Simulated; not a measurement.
# C3H5BO: single points with varied inputs

How do the results and run time of C3H5BO respond when the settings are drawn wide?

Method: the settings change from run to run; program: unnamed code, Gaussian basis.

## Step 1: The relaxed structure

The geometry comes from an earlier relaxation with PBE0-D4 in a triple-zeta def2 set; it is a stationary point, not always the lowest conformer.

SMILES `CC#CBO`, 10 atoms, charge 0, spin multiplicity 1.

Atoms are counted from 1 here; the program's logs count them from 0.

Bond lengths: C1–C2 1.446 Å, C1–H6 1.093 Å, C1–H7 1.093 Å, C1–H8 1.092 Å, C2–C3 1.209 Å, C3–B4 1.516 Å, B4–O5 1.356 Å, B4–H9 1.201 Å, O5–H10 0.960 Å. Angles: C2–C1–H6 110.5°, C2–C1–H7 110.7°, C2–C1–H8 111.4°, H6–C1–H7 107.7°, H6–C1–H8 108.2°, H7–C1–H8 108.3°, C1–C2–C3 179.6°, C2–C3–B4 176.9°, C3–B4–O5 119.3°, C3–B4–H9 120.6°, O5–B4–H9 120.1°, B4–O5–H10 112.4°.

## Step 2: CCSD(T)/6-31G*

Options: correlated electrons set to outside_noble_gas, the search for lower states set to off.

File in.yaml:

```yaml
crystal:
  periodic: [false, false, false]
  atoms:
    - {symbol: C, position_ang: [-1.124229, -1.952043, -0.154218]}
    - {symbol: C, position_ang: [-0.396647, -0.711111, -0.002639]}
    - {symbol: C, position_ang: [0.210867, 0.327975, 0.115424]}
    - {symbol: B, position_ang: [0.974143, 1.617790, 0.343268]}
    - {symbol: O, position_ang: [1.310738, 2.386233, -0.721466]}
    - {symbol: H, position_ang: [-2.101903, -1.884233, 0.330206]}
    - {symbol: H, position_ang: [-0.579875, -2.777477, 0.311788]}
    - {symbol: H, position_ang: [-1.280711, -2.195655, -1.207639]}
    - {symbol: H, position_ang: [1.280367, 1.960190, 1.453439]}
    - {symbol: H, position_ang: [1.790550, 3.177129, -0.465363]}
basis:
  gaussian: {orbitals: "6-31G*"}
hamiltonian: {xc: {name: HF}}
correlation: {method: ccsd_t, electrons: outside_noble_gas}
scf: {lower_state_search: off}
```

Started as:

```console
dft run in.yaml --threads 2 --pin off --events-out ev --progress --plain --max-ram 4352MiB
```

Standard output:

```text
Functional definition: HF
  name "HF"
  cite "Fock, Z. Phys. 61, 126 (1930) doi:10.1007/BF01340294"
  parent pbe
  exchange = exact_x
  correlation = 0
these checks for a lower state are left out or cut short: stability, starts, cluster_reference, orbital_swaps, neighbouring_geometries, increment
860 factors; integrals over basis functions are off by at most 8.2e-4 eV
mean field evaluation 1: about -5876.0750 eV, gradient 3.6e1 eV
mean field evaluation 2: about -5876.1339 eV, gradient 3.6e1 eV
mean field evaluation 4: about -5879.3347 eV, gradient 4.2e0 eV
mean field evaluation 8: about -5879.3894 eV, gradient 1.7e-1 eV
mean field -5879.38956917 eV, -216.0635814735 hartree, gradient 6.4e-6 eV, S^2 0.000000; 0 other end points of the search recorded, 0 dependent functions left out
5 core orbitals not correlated: weight in the atoms' cores, before any rotation towards them, 1.000 or more for the frozen orbitals, at most 0.000 for the correlated occupied ones
reference -5879.38956917 eV, -216.0635814735 hartree; 13, 13 occupied and 67, 67 virtual orbitals, 860 factors
second order -17.08714330 eV of doubles, -0.00000000 eV of singles
cycle   1  -17.36613257 eV  change   -2.8e-1 eV  update   1.1e-1
cycle   2  -17.89129837 eV  change   -5.3e-1 eV  update   3.2e-2
cycle   3  -18.02185100 eV  change   -1.3e-1 eV  update   1.8e-2
cycle   4  -18.02413504 eV  change   -2.3e-3 eV  update   5.1e-3
cycle   5  -18.02574081 eV  change   -1.6e-3 eV  update   2.6e-3
cycle   6  -18.02596394 eV  change   -2.2e-4 eV  update   7.1e-4
cycle   7  -18.02562696 eV  change    3.4e-4 eV  update   2.8e-4
cycle   8  -18.02565079 eV  change   -2.4e-5 eV  update   1.0e-4
cycle   9  -18.02563699 eV  change    1.4e-5 eV  update   3.7e-5
cycle  10  -18.02562044 eV  change    1.7e-5 eV  update   1.2e-5
perturbative correction -0.62219834 eV, -0.0228653672 hartree
Total energy: -5898.03738794 eV, -216.7488761736 hartree
Checks for a lower state left out: stability, starts, cluster_reference, orbital_swaps, neighbouring_geometries, increment
```

Run time: 1.6 s. Hardware: 2 threads of AMD EPYC 9R45, shared host.

T1 0.015.

## Step 3: PBE0-DH/cc-pVTZ-DK

This run has unrestricted orbitals, atoms shaken by 0.03 Å, high accuracy.

File in.yaml:

```yaml
crystal:
  periodic: [false, false, false]
  atoms:
    - {symbol: C, position_ang: [-1.112811, -1.954495, -0.183057]}
    - {symbol: C, position_ang: [-0.452288, -0.686647, 0.045517]}
    - {symbol: C, position_ang: [0.168616, 0.321994, 0.120937]}
    - {symbol: B, position_ang: [0.979854, 1.611493, 0.384800]}
    - {symbol: O, position_ang: [1.307709, 2.384551, -0.739466]}
    - {symbol: H, position_ang: [-2.019360, -1.893151, 0.366510]}
    - {symbol: H, position_ang: [-0.582641, -2.818031, 0.313383]}
    - {symbol: H, position_ang: [-1.324310, -2.210128, -1.179662]}
    - {symbol: H, position_ang: [1.312951, 1.988881, 1.476379]}
    - {symbol: H, position_ang: [1.783983, 3.216996, -0.410768]}
basis:
  gaussian: {orbitals: cc-pVTZ-DK}
magnetization: {spin_polarized: true, initial_magnetization: 0}
hamiltonian: {xc: {name: PBE0-DH}}
accuracy: high
output: {forces: true}
```

Same command.

Standard output:

```text
Functional definition: PBE0-DH
  name "PBE0-DH"
  cite "Brémond & Adamo, J. Chem. Phys. 135, 024106 (2011) doi:10.1063/1.3604569"
  cite "Perdew, Burke & Ernzerhof, Phys. Rev. Lett. 77, 3865 (1996) doi:10.1103/PhysRevLett.77.3865"
  parameter a = 1/2
  parameter c = 1/8
  exchange = (1 - a)*pbe_x + a*exact_x
  correlation = (1 - c)*pbe_c + c*(mp2_os + mp2_ss)
3851 factors; integrals over basis functions are off by at most 1.5e-8 eV
mean field evaluation 1: about -5904.1640 eV, gradient 3.8e1 eV
mean field evaluation 2: about -5904.3597 eV, gradient 3.7e1 eV
mean field evaluation 4: about -5909.7552 eV, gradient 6.3e0 eV
mean field evaluation 8: about -5909.9004 eV, gradient 8.1e-2 eV
mean field evaluation 16: about -5909.9005 eV, gradient 5.2e-5 eV
mean field -5909.90048252 eV, -217.1848368582 hartree, gradient 6.4e-8 eV, S^2 0.000000; 0 other end points of the search recorded, 0 dependent functions left out
5 core orbitals not correlated: weight in the atoms' cores, before any rotation towards them, 1.000 or more for the frozen orbitals, at most 0.000 for the correlated occupied ones
reference -5909.90048463 eV, -217.1848369356 hartree; 13, 13 occupied and 202, 202 virtual orbitals, 3851 factors
second order -27.26508742 eV of doubles, -0.00000000 eV of singles
the calculation of the forces begins
Total energy: -5913.30862056 eV, -217.3100836209 hartree
Relativity: scalar
Atom 0 at    -1.112811    -1.954495    -0.183057 Å, force     0.934649    -0.584005     2.267476 eV/Å
Atom 1 at    -0.452288    -0.686647     0.045517 Å, force    -0.500713    -2.291959    -0.956904 eV/Å
Atom 2 at     0.168616     0.321994     0.120937 Å, force     1.590644     2.697127     0.777657 eV/Å
Atom 3 at     0.979854     1.611493     0.384800 Å, force    -0.146847     0.427548    -1.791122 eV/Å
Atom 4 at     1.307709     2.384551    -0.739466 Å, force     0.836059     1.212573     2.563850 eV/Å
Atom 5 at    -2.019360    -1.893151     0.366510 Å, force    -1.174957    -0.155670     0.276123 eV/Å
Atom 6 at    -0.582641    -2.818031     0.313383 Å, force    -0.207053     1.031484    -0.651699 eV/Å
Atom 7 at    -1.324310    -2.210128    -1.179662 Å, force    -0.080248    -0.026339    -1.333812 eV/Å
Atom 8 at     1.312951     1.988881     1.476379 Å, force    -0.098946    -0.201552    -0.165059 eV/Å
Atom 9 at     1.783983     3.216996    -0.410768 Å, force    -1.152588    -2.109206    -0.986508 eV/Å
Dipole moment:    -0.022368    -0.068485     0.139463 e Å
```

It took 34 s on 2 threads of AMD EPYC 9R45, shared host; peak memory 1.7 GiB.

Largest force 3.226 eV/Å, dipole 0.75 D, ⟨S²⟩ 0.000.

## Step 4: RPA/def2-SVPD

Options: atoms shaken by 0.08 Å, relativity set to scalar, correlated electrons set to all.

File in.yaml:

```yaml
crystal:
  periodic: [false, false, false]
  atoms:
    - {symbol: C, position_ang: [-1.097137, -1.789825, -0.193323]}
    - {symbol: C, position_ang: [-0.354992, -0.623569, -0.086359]}
    - {symbol: C, position_ang: [0.264848, 0.277856, 0.039069]}
    - {symbol: B, position_ang: [0.883388, 1.690585, 0.431325]}
    - {symbol: O, position_ang: [1.233787, 2.445121, -0.664514]}
    - {symbol: H, position_ang: [-2.006734, -2.031594, 0.531215]}
    - {symbol: H, position_ang: [-0.435769, -2.820783, 0.342115]}
    - {symbol: H, position_ang: [-1.290840, -2.274313, -1.205331]}
    - {symbol: H, position_ang: [1.221732, 1.992455, 1.525623]}
    - {symbol: H, position_ang: [1.783146, 3.140850, -0.433360]}
basis:
  gaussian: {orbitals: def2-SVPD}
hamiltonian: {xc: {name: HF}, pseudopotentials: {relativity: scalar}}
correlation: {method: rpa, electrons: all}
```

The command is unchanged.

Standard output:

```text
Functional definition: HF
  name "HF"
  cite "Fock, Z. Phys. 61, 126 (1930) doi:10.1007/BF01340294"
  parent pbe
  exchange = exact_x
  correlation = 0
1423 factors; integrals over basis functions are off by at most 9.0e-4 eV
mean field evaluation 1: about -5871.0900 eV, gradient 4.1e1 eV
mean field evaluation 2: about -5871.6369 eV, gradient 4.1e1 eV
mean field evaluation 4: about -5875.7165 eV, gradient 4.2e0 eV
mean field evaluation 8: about -5875.7804 eV, gradient 2.1e-1 eV
mean field evaluation 16: about -5875.7808 eV, gradient 2.6e-6 eV
mean field -5875.78075195 eV, -215.9309598868 hartree, gradient 2.6e-6 eV, S^2 0.000000; 0 other end points of the search recorded, 0 dependent functions left out
reference -5875.78075195 eV, -215.9309598868 hartree; 18, 18 occupied and 125, 125 virtual orbitals, 1423 factors
Total energy: -5897.33058244 eV, -216.7229015505 hartree
Relativity: scalar
```

It took 1.4 s on 2 threads of AMD EPYC 9R45, shared host.

## Step 5: SVWN5/STO-3G

Options: density fitting with cc-pVTZ-jkfit, relativity set to scalar, high accuracy.

File in.yaml:

```yaml
crystal:
  periodic: [false, false, false]
  atoms:
    - {symbol: C, position_ang: [-1.124229, -1.952043, -0.154218]}
    - {symbol: C, position_ang: [-0.396647, -0.711111, -0.002639]}
    - {symbol: C, position_ang: [0.210867, 0.327975, 0.115424]}
    - {symbol: B, position_ang: [0.974143, 1.617790, 0.343268]}
    - {symbol: O, position_ang: [1.310738, 2.386233, -0.721466]}
    - {symbol: H, position_ang: [-2.101903, -1.884233, 0.330206]}
    - {symbol: H, position_ang: [-0.579875, -2.777477, 0.311788]}
    - {symbol: H, position_ang: [-1.280711, -2.195655, -1.207639]}
    - {symbol: H, position_ang: [1.280367, 1.960190, 1.453439]}
    - {symbol: H, position_ang: [1.790550, 3.177129, -0.465363]}
basis:
  gaussian: {orbitals: STO-3G, fitting: {mean_field: cc-pVTZ-jkfit}}
hamiltonian: {xc: {name: SVWN5}, pseudopotentials: {relativity: scalar}}
accuracy: high
```

The command is unchanged.

Standard output:

```text
Functional definition: SVWN5
  name "SVWN5"
  cite "Dirac, Proc. Camb. Phil. Soc. 26, 376 (1930) doi:10.1017/S0305004100016108"
  cite "Slater, Phys. Rev. 81, 385 (1951) doi:10.1103/PhysRev.81.385"
  cite "Vosko, Wilk & Nusair, Can. J. Phys. 58, 1200 (1980) doi:10.1139/p80-159"
  exchange = slater_x
  correlation = vwn5_c
545 factors; integrals over basis functions are off by at most 8.1e-4 eV
mean field evaluation 1: about -5788.7745 eV, gradient 1.4e1 eV
mean field evaluation 2: about -5786.8139 eV, gradient 3.1e1 eV
mean field evaluation 4: about -5789.3459 eV, gradient 1.3e0 eV
mean field evaluation 8: about -5789.3527 eV, gradient 1.9e-2 eV
mean field evaluation 16: about -5789.3527 eV, gradient 3.9e-8 eV
mean field -5789.35269404 eV, -212.7547873418 hartree, gradient 3.9e-8 eV, S^2 0.000000; 0 other end points of the search recorded, 0 dependent functions left out
reference -5789.35269661 eV, -212.7547874364 hartree; 18, 18 occupied and 12, 12 virtual orbitals, 545 factors
Total energy: -5789.35269661 eV, -212.7547874364 hartree
Relativity: scalar
```

It took 0.3 s on 2 threads of AMD EPYC 9R45, shared host.

## Step 6: SVWN5/6-31++G**

This run has atoms shaken by 0.03 Å, relativity set to none.

File in.yaml:

```yaml
crystal:
  periodic: [false, false, false]
  atoms:
    - {symbol: C, position_ang: [-1.081939, -1.952169, -0.175214]}
    - {symbol: C, position_ang: [-0.426390, -0.689537, -0.010517]}
    - {symbol: C, position_ang: [0.240612, 0.265481, 0.150177]}
    - {symbol: B, position_ang: [0.958778, 1.630693, 0.348019]}
    - {symbol: O, position_ang: [1.283219, 2.392777, -0.742796]}
    - {symbol: H, position_ang: [-2.106185, -1.879096, 0.341825]}
    - {symbol: H, position_ang: [-0.600480, -2.741402, 0.294089]}
    - {symbol: H, position_ang: [-1.233932, -2.175203, -1.239404]}
    - {symbol: H, position_ang: [1.256498, 1.995990, 1.478135]}
    - {symbol: H, position_ang: [1.764467, 3.147084, -0.442919]}
basis:
  gaussian: {orbitals: "6-31++G**"}
hamiltonian: {xc: {name: SVWN5}, pseudopotentials: {relativity: none}}
output: {forces: true}
```

Same command.

Standard output:

```text
Functional definition: SVWN5
  name "SVWN5"
  cite "Dirac, Proc. Camb. Phil. Soc. 26, 376 (1930) doi:10.1017/S0305004100016108"
  cite "Slater, Phys. Rev. 81, 385 (1951) doi:10.1103/PhysRev.81.385"
  cite "Vosko, Wilk & Nusair, Can. J. Phys. 58, 1200 (1980) doi:10.1139/p80-159"
  exchange = slater_x
  correlation = vwn5_c
1211 factors; their error is unknown
mean field evaluation 1: about -5847.3854 eV, gradient 8.3e1 eV
mean field evaluation 2: about -5816.5008 eV, gradient 1.4e2 eV
mean field evaluation 4: about -5862.9621 eV, gradient 1.7e1 eV
mean field evaluation 8: about -5863.6184 eV, gradient 1.3e-1 eV
mean field evaluation 16: about -5863.5538 eV, gradient 2.6e-3 eV
mean field -5863.55382325 eV, -215.4816285450 hartree, gradient 4.8e-5 eV, S^2 0.000000; 0 other end points of the search recorded, 0 dependent functions left out
the calculation of the forces begins
reference -5863.55390981 eV, -215.4816317261 hartree; 18, 18 occupied and 107, 107 virtual orbitals, 1211 factors
Total energy: -5863.55390981 eV, -215.4816317261 hartree
Atom 0 at    -1.081939    -1.952169    -0.175214 Å, force    -2.760573     2.146005    -0.355047 eV/Å
Atom 1 at    -0.426390    -0.689537    -0.010517 Å, force    -2.363500    -4.842401    -0.560743 eV/Å
Atom 2 at     0.240612     0.265481     0.150177 Å, force     3.423480     6.187719     0.689208 eV/Å
Atom 3 at     0.958778     1.630693     0.348019 Å, force    -0.348955    -1.103770    -0.229782 eV/Å
Atom 4 at     1.283219     2.392777    -0.742796 Å, force    -0.938953    -1.725750     0.158751 eV/Å
Atom 5 at    -2.106185    -1.879096     0.341825 Å, force     0.853719    -0.203690    -0.709725 eV/Å
Atom 6 at    -0.600480    -2.741402     0.294089 Å, force     1.433345    -1.900781     1.102312 eV/Å
Atom 7 at    -1.233932    -2.175203    -1.239404 Å, force    -0.143801    -0.177079    -0.159854 eV/Å
Atom 8 at     1.256498     1.995990     1.478135 Å, force    -0.028044     0.044046    -0.285308 eV/Å
Atom 9 at     1.764467     3.147084    -0.442919 Å, force     0.873282     1.575702     0.350189 eV/Å
Dipole moment:    -0.034452    -0.080025     0.101889 e Å
```

Run time: 0.65 s. Hardware: 2 threads of AMD EPYC 9R45, shared host.

Largest force 7.105 eV/Å, dipole 0.64 D.

## Step 7: PBE/6-31G*

Set apart from the defaults: charge +1, multiplicity 2, D3(BJ) dispersion.

File in.yaml:

```yaml
crystal:
  periodic: [false, false, false]
  atoms:
    - {symbol: C, position_ang: [-1.124229, -1.952043, -0.154218]}
    - {symbol: C, position_ang: [-0.396647, -0.711111, -0.002639]}
    - {symbol: C, position_ang: [0.210867, 0.327975, 0.115424]}
    - {symbol: B, position_ang: [0.974143, 1.617790, 0.343268]}
    - {symbol: O, position_ang: [1.310738, 2.386233, -0.721466]}
    - {symbol: H, position_ang: [-2.101903, -1.884233, 0.330206]}
    - {symbol: H, position_ang: [-0.579875, -2.777477, 0.311788]}
    - {symbol: H, position_ang: [-1.280711, -2.195655, -1.207639]}
    - {symbol: H, position_ang: [1.280367, 1.960190, 1.453439]}
    - {symbol: H, position_ang: [1.790550, 3.177129, -0.465363]}
basis:
  gaussian: {orbitals: "6-31G*"}
total_charge: 1
magnetization: {spin_polarized: true, initial_magnetization: 1}
hamiltonian: {xc: {name: PBE}, dispersion: d3bj}
output: {forces: true}
```

Launched as before.

Standard output:

```text
Functional definition: PBE
  name "PBE"
  cite "Perdew, Burke & Ernzerhof, Phys. Rev. Lett. 77, 3865 (1996) doi:10.1103/PhysRevLett.77.3865"
  parent pbe
  parameter kappa = 0.804
  parameter beta = 0.06672455060314922
  exchange = pbe_x(kappa = kappa, mu = beta*pi^2/3)
  correlation = pbe_c(beta = beta)
989 factors; their error is unknown
mean field evaluation 1: about -5881.9171 eV, gradient 6.2e1 eV
mean field evaluation 2: about -5817.0083 eV, gradient 1.2e2 eV
mean field evaluation 4: about -5896.3252 eV, gradient 1.8e1 eV
mean field evaluation 8: about -5898.5164 eV, gradient 1.0e0 eV
mean field evaluation 16: about -5898.4663 eV, gradient 9.4e-4 eV
mean field evaluation 32: about -5898.3874 eV, gradient 6.1e-1 eV
mean field -5898.46626641 eV, -216.7646371667 hartree, gradient 8.8e-6 eV, S^2 0.751449; 5 other end points of the search recorded, 0 dependent functions left out
the calculation of the forces begins
reference -5898.46629198 eV, -216.7646381063 hartree; 18, 17 occupied and 67, 68 virtual orbitals, 989 factors
Total energy: -5898.62174904 eV, -216.7703510479 hartree
Atom 0 at    -1.124229    -1.952043    -0.154218 Å, force     0.474510     1.030865     0.759912 eV/Å
Atom 1 at    -0.396647    -0.711111    -0.002639 Å, force    -2.919375    -5.053834    -0.526497 eV/Å
Atom 2 at     0.210867     0.327975     0.115424 Å, force     2.511326     4.226174     0.860253 eV/Å
Atom 3 at     0.974143     1.617790     0.343268 Å, force    -0.074586     0.129433    -1.506225 eV/Å
Atom 4 at     1.310738     2.386233    -0.721466 Å, force    -0.471254    -0.881665     0.357492 eV/Å
Atom 5 at    -2.101903    -1.884233     0.330206 Å, force    -0.501284     0.160559     0.028794 eV/Å
Atom 6 at    -0.579875    -2.777477     0.311788 Å, force     0.431143    -0.389433     0.004900 eV/Å
Atom 7 at    -1.280711    -2.195655    -1.207639 Å, force    -0.044453    -0.136351    -0.677414 eV/Å
Atom 8 at     1.280367     1.960190     1.453439 Å, force     0.002061    -0.098432     0.595332 eV/Å
Atom 9 at     1.790550     3.177129    -0.465363 Å, force     0.591913     1.012683     0.103454 eV/Å
Dipole moment:    -0.096629    -0.218356     0.251194 e Å
```

Run time: 1.6 s. Hardware: 2 threads of AMD EPYC 9R45, shared host.

Largest force 5.860 eV/Å, ⟨S²⟩ 0.751.

## Step 8: r2SCAN/def2-TZVPP

Set apart from the defaults: the search for lower states set to full.

Edit in.yaml of step 7 so:

```diff
@@ -14,6 +14,5 @@
 basis:
-  gaussian: {orbitals: "6-31G*"}
-total_charge: 1
-magnetization: {spin_polarized: true, initial_magnetization: 1}
-hamiltonian: {xc: {name: PBE}, dispersion: d3bj}
+  gaussian: {orbitals: def2-TZVPP}
+hamiltonian: {xc: {name: r2SCAN}}
+scf: {lower_state_search: full}
 output: {forces: true}
```

Same command.

Standard output:

```text
Functional definition: r2SCAN
  name "r2SCAN"
  cite "Furness, Kaplan, Ning, Perdew & Sun, J. Phys. Chem. Lett. 11, 8208 (2020) doi:10.1021/acs.jpclett.0c02405"
  cite "Furness, Kaplan, Ning, Perdew & Sun, J. Phys. Chem. Lett. 11, 9248 (2020) doi:10.1021/acs.jpclett.0c03077"
  parent r2scan
  parameter k0 = 0.174
  parameter k1 = 0.065
  parameter a1 = 4.9479
  exchange = r2scan_x(k0 = k0, k1 = k1, a1 = a1)
  correlation = r2scan_c
1155 factors; their error is unknown
mean field evaluation 1: about -5903.2544 eV, gradient 7.4e1 eV
mean field evaluation 2: about -5892.8938 eV, gradient 1.0e2 eV
mean field evaluation 4: about -5914.5387 eV, gradient 5.4e0 eV
mean field evaluation 8: about -5914.6242 eV, gradient 3.3e-1 eV
mean field evaluation 16: about -5914.5992 eV, gradient 4.1e-4 eV
mean field -5914.59921842 eV, -217.3575122176 hartree, gradient 8.3e-5 eV, S^2 0.000000; 0 other end points of the search recorded, 0 dependent functions left out
the calculation of the forces begins
reference -5914.59923144 eV, -217.3575126960 hartree; 18, 18 occupied and 207, 207 virtual orbitals, 1155 factors
Total energy: -5914.59923144 eV, -217.3575126960 hartree
Atom 0 at    -1.124229    -1.952043    -0.154218 Å, force     0.019827     0.027718    -0.003387 eV/Å
Atom 1 at    -0.396647    -0.711111    -0.002639 Å, force    -0.215451    -0.368333    -0.031812 eV/Å
Atom 2 at     0.210867     0.327975     0.115424 Å, force     0.236124     0.406104     0.031676 eV/Å
Atom 3 at     0.974143     1.617790     0.343268 Å, force    -0.084482    -0.183347     0.205222 eV/Å
Atom 4 at     1.310738     2.386233    -0.721466 Å, force     0.046613     0.115283    -0.197128 eV/Å
Atom 5 at    -2.101903    -1.884233     0.330206 Å, force     0.008747    -0.012789    -0.007841 eV/Å
Atom 6 at    -0.579875    -2.777477     0.311788 Å, force    -0.015801     0.000924    -0.004491 eV/Å
Atom 7 at    -1.280711    -2.195655    -1.207639 Å, force    -0.007539    -0.008184     0.014378 eV/Å
Atom 8 at     1.280367     1.960190     1.453439 Å, force    -0.000831     0.001810    -0.016817 eV/Å
Atom 9 at     1.790550     3.177129    -0.465363 Å, force     0.012794     0.020814     0.010201 eV/Å
Dipole moment:    -0.045892    -0.090516     0.071757 e Å
```

Run time: 2.1 s. Hardware: 2 threads of AMD EPYC 9R45, shared host.

Largest force 0.471 eV/Å, dipole 0.60 D.

[end of part 1 of 2]
